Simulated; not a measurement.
# Ga: response to strain, part 2 of 2

Aim: deform Ga (equal xy, yz and zx engineering shear strains of -1 %) and compute stress, forces and field gradients with LAPW, PAW and all-electron datasets made for the crystal.

DFT PBEsol; a database cell (COD). «Crystal datasets» are all-electron PAW datasets made for this crystal.

## 5. Datasets made for this crystal

The input, input.yaml:

```yaml
crystal:
  lattice:
    - [1.4031325, -4.033415, 0.0132175]
    - [1.3628675, 4.019585, -0.0270475]
    - [-0.13409965, -0.0160624, 3.33051725]
  atoms:
    - { symbol: Ga, position: [0.869, 0.131, 0.25] }
    - { symbol: Ga, position: [0.131, 0.869, 0.75] }
kpoints:
  mp_grid: { grid: [14, 14, 11] }
scf:
  occupations: { method: fermi_dirac, width: 0.03 }
hamiltonian:
  xc: pbesol
  pseudopotentials: { kind: all_electron, datasets: crystal }
output:
  forces: true
  stress: true
  eigenvalues: true
  efg: { contact_densities: true }
```

Started as:

```console
$ dft run input.yaml --threads 1 --pin off --max-ram 3072MiB --backend cpu --events-out ev --progress --plain --runs-dir out
```

What it wrote:

```text
hamiltonian.pseudopotentials.datasets: crystal makes datasets for this crystal and solves the spheres of its atoms anew in each pass: cutoff 260.0 eV, the density's 1040.0 eV; for an error of 0.50 meV an atom under PBE, 1.0 meV for the cell; an energy difference from a run of another recipe may be off by several times the error for the cell, under r2SCAN by more, where some 0.1 meV an atom stays at smaller errors; Ga in spheres of 1.334 Å, 13 of its electrons in bands
Engine: dft
Pseudopotentials: kind: all_electron
Pseudopotential: Ga, paw, valence charge 13, recommended cutoff 260 eV (normal), Koelling and Harmon's equation, gaussian nucleus
Functional definition: PBEsol
  exchange = pbesol_x
  correlation = pbesol_c
Crystal: 2 atoms, lattice volume = 37.084 Å³
Basis set: ecut = 260 eV, 365 PW (Γ), exchange–correlation on 48×48×36 points (8 copies of the dense FFT grid, shifted against one another)
Bands: 17, of which v1, the nominal top of the filled ones, is band 13 counted from 1 (12 counted from 0)
Symmetry: 2 space group operations
Space group: P-1 (ITA 2), of the structure as read, at distance tolerance 3.3e-5 Å
k-points: 1080 of 2156
Non-local potential: Ga, projectors of the file, l = 0: 1, l = 1: 1, l = 2: 2
PAW form: soft (Blöchl's): semilocal exchange-correlation on the pseudo side does not see the compensation charge
PAW one-centre angular grid: Ga, 590 points (default); XC on its mesh's 1907 points in the sphere
Initial density: superposition of atomic densities (neutral atoms: chi_scale 0, normalization atom)
Initial wavefunctions: pseudopotential atomic-orbital guess
Functional: x = pbesol(κ = 0.804, μ = 0.12345679012345678), c = pbesol(β = 0.046)
iter 1 solved again at ethr=6.25e-4 eV; its pass at ethr=1.00e-1 eV (dr2=1.62e-1 eV) is discarded
SCF iter   1: F=—  HF=-105720.060358 eV  |F-HF|=—  |Δ(HF+E_count)|=         —  Δρ=2.06e-2  dr2=1.56e-1  ethr=6.25e-4  ⟨swp⟩=3.6  Hψ=94546  notcnv=0
preconditioner: auto → Kerker (q_TF=auto, 2.572 Å⁻¹)  [metal: Δε(μ)=0.006 eV  Ē_g=16.643 eV  σ=0.030 eV  W_gap=0.05  n_scr=12 (ndim 8)  ℏωp=31.1 eV  f_vac=0.000  D(μ)=0.62/eV (n_scr^D=2)]
SCF iter   2: F=—  HF=-105720.066745 eV  |F-HF|=—  |Δ(HF+E_count)|=   6.39e-3  Δρ=1.35e-2  dr2=6.65e-2  ethr=5.98e-4  ⟨swp⟩=2.0  Hψ=36730  notcnv=0  defer=9
SCF iter   3: F=—  HF=-105720.064173 eV  |F-HF|=—  |Δ(HF+E_count)|=   2.57e-3  Δρ=4.72e-3  dr2=8.71e-3  ethr=2.56e-4  ⟨swp⟩=2.1  Hψ=43569  notcnv=0  defer=50
SCF iter   4: F=—  HF=-105720.060290 eV  |F-HF|=—  |Δ(HF+E_count)|=   3.88e-3  Δρ=2.23e-3  dr2=1.96e-3  ethr=3.35e-5  ⟨swp⟩=3.1  Hψ=41653  notcnv=0  defer=23
iter 5 solved again at ethr=4.18e-7 eV; its pass at ethr=7.53e-6 eV (dr2=1.09e-4 eV) is discarded
SCF iter   5: F=—  HF=-105720.060428 eV  |F-HF|=—  |Δ(HF+E_count)|=   1.38e-4  Δρ=4.95e-4  dr2=1.07e-4  ethr=4.18e-7  ⟨swp⟩=2.0  Hψ=75225  notcnv=0  defer=10
SCF iter   6: F=—  HF=-105720.060388 eV  |F-HF|=—  |Δ(HF+E_count)|=   3.94e-5  Δρ=1.58e-4  dr2=1.28e-5  ethr=4.11e-7  ⟨swp⟩=2.1  Hψ=32676  notcnv=0  defer=10
SCF iter   7: F=—  HF=-105720.060383 eV  |F-HF|=—  |Δ(HF+E_count)|=   5.16e-6  Δρ=3.43e-5  dr2=5.90e-7  ethr=4.92e-8  ⟨swp⟩=3.0  Hψ=46104  notcnv=0  defer=8
SCF iter   8: F=-105720.060383 eV  HF=-105720.060383 eV  |F-HF|=2.89e-8  |Δ(HF+E_count)|=   1.04e-7  Δρ=7.81e-6  dr2=3.65e-8  ethr=2.27e-9  ⟨swp⟩=2.0  Hψ=32782  notcnv=0  defer=16
SCF 1 converged in 8 iterations: F = -105720.060385 eV  dr2 = 3.65e-8
  Residual-converged pass: ⟨swp⟩=3.4  Hψ=46725  notcnv=0  max |occ|·‖R‖ = 5.3e-6 eV (tolerance 5.3e-6 eV)  dr2=3.58e-8  dr2_onsite=2.92e-8  max |Δocc| = 6.1e-9
SCF converged after 8 iterations
Free energy (F): -105720.060385 eV
Harris-Foulkes:  -105720.060385 eV  (|F-HF|=2.89e-8)
Internal energy: -105720.058562 eV  (E = F + TS)
E sigma→0 (E₀):  -105720.059473 eV
Entropy (-TS):   -0.001823 eV (-0.912 meV/atom)
Past the cutoff: the bands carry plane waves up to 1.75 times it, of which those up to 1.5 times it add -0.000194 eV an atom, each by itself; the spheres take 0.000342 eV an atom off the energy for waves past 1.75 times it
By the cutoff:   a pressure is off by up to 0.008 GPa (1.2 times the spheres' own share and the shells' term, over an atom's volume, and 0.004 GPa: a bound that held against runs at twice the plane waves)
Past the cutoffs: a stress includes 0.0010 GPa for waves and charges beyond them, in addition to the slope of what the spheres take
In the spheres:  the bands' charges fall short by 3.9e-6 e at most (sound up to 1e-3)
Fermi energy:    11.834393 eV
--- Per-component energies (eV) ---
  The terms above E_closure are by the made datasets' own strengths, without shells solved beside the bands.
--- Forces (eV/Å), atoms counted from 1 ---
  atom   1  Ga    -0.00337014     0.17782450     0.00623471
  atom   2  Ga     0.00337014    -0.17782450    -0.00623471
  max |Σ_I F_I| component: 0.00e0 eV/Å
--- Stress (GPa, compression-positive) ---
       -1.935016       0.354940       0.135789
        0.354940      -1.617694       0.500103
        0.135789       0.500103      -1.906114
  P = ⅓ Tr σ = -1.8196 GPa (-18.196 kbar)
--- PAW observables at the nuclei: V_zz in 10²¹ V/m², potentials from the cell's mean, atoms counted from 1 ---
  atom   1  Ga V_zz =    +2.669665   η = 0.5084   by run symmetry: allowed
            electrostatic potential = -4131.463280 V   contact ρ = 187137.604974 e/Å³
  atom   2  Ga V_zz =    +2.669665   η = 0.5084   by run symmetry: allowed
            electrostatic potential = -4131.463280 V   contact ρ = 187137.604974 e/Å³
--- Band table (eV; the first three rows and the last of 1080) ---
  k-point 0: bands = ["-3.2642", "-3.2536", "-3.2187", "-3.1966", "-2.9193", "-2.9171", "-2.8900", "-2.8847", "-2.8704", "-2.7340", "0.6012", "9.7406", "10.2098", "13.4615", "17.2505", "21.5217"]
  k-point 1: bands = ["-3.2713", "-3.2393", "-3.2184", "-3.1834", "-2.9377", "-2.9353", "-2.8745", "-2.8703", "-2.8688", "-2.7475", "0.7148", "9.8663", "10.0425", "12.6934", "18.4933", "20.9900"]
  k-point 2: bands = ["-3.2788", "-3.2187", "-3.2051", "-3.1512", "-2.9652", "-2.9614", "-2.8817", "-2.8485", "-2.8458", "-2.7842", "1.0567", "9.1628", "10.2745", "12.0413", "19.2224", "19.5822"]
  k-point 1079: bands = ["-3.2286", "-3.2042", "-3.1381", "-3.1284", "-2.9402", "-2.9351", "-2.9085", "-2.9015", "-2.8919", "-2.8754", "5.4635", "5.8239", "7.5082", "7.8411", "22.0993", "23.1247"]
```

Wall time 1.8 min (1 thread of Arm Neoverse V1, shared host); peak memory 1.5 GiB.

Result: pressure -1.82 GPa; no gap; largest force 0.178 eV/Å; Vzz Ga1 2.67 (η = 0.51) (10²¹ V/m²).

## 6. Side by side

Stress (GPa, compression positive):

```tsv
method	xx	yy	zz	yz	xz	xy
LAPW	-1.94	-1.62	-1.91	0.50	0.14	0.35
PAW	-1.97	-1.65	-1.94	0.50	0.14	0.35
crystal datasets	-1.94	-1.62	-1.91	0.50	0.14	0.35
```

Forces (eV/Å):

```tsv
atom	LAPW x	LAPW y	LAPW z	PAW x	PAW y	PAW z	crystal datasets x	crystal datasets y	crystal datasets z
Ga1	-0.003	0.178	0.006	-0.003	0.178	0.006	-0.003	0.178	0.006
Ga2	0.003	-0.178	-0.006	0.003	-0.178	-0.006	0.003	-0.178	-0.006
```

```
          method  pressure (GPa)  largest force (eV/Å)  Vzz Ga1 (10²¹ V/m²)  SCF cycles, all passes
            LAPW           -1.82                 0.178                    –                       8
             PAW           -1.85                 0.179                 2.65                       7
crystal datasets           -1.82                 0.178                 2.67                       8
```

## 7. Summary of results

The summary covers parts 1 to 2.

```
                                 quantity                                              value
                                 pressure  LAPW -1.82, PAW -1.85, crystal datasets -1.82 GPa
largest shear or deviatoric stress (LAPW)                                           0.50 GPa
```

**Reading.** The largest part of the stress beyond the pressure is 0.50 GPa in size, in the yz component; the atoms are carried along and not relaxed. No run of the undeformed cell stands beside it, so the pressure holds what the given cell had before the change. PAW: stress within 0.03 GPa of LAPW, forces within 1 meV/Å. Crystal datasets: stress within 0.01 GPa of LAPW, forces within 1 meV/Å.
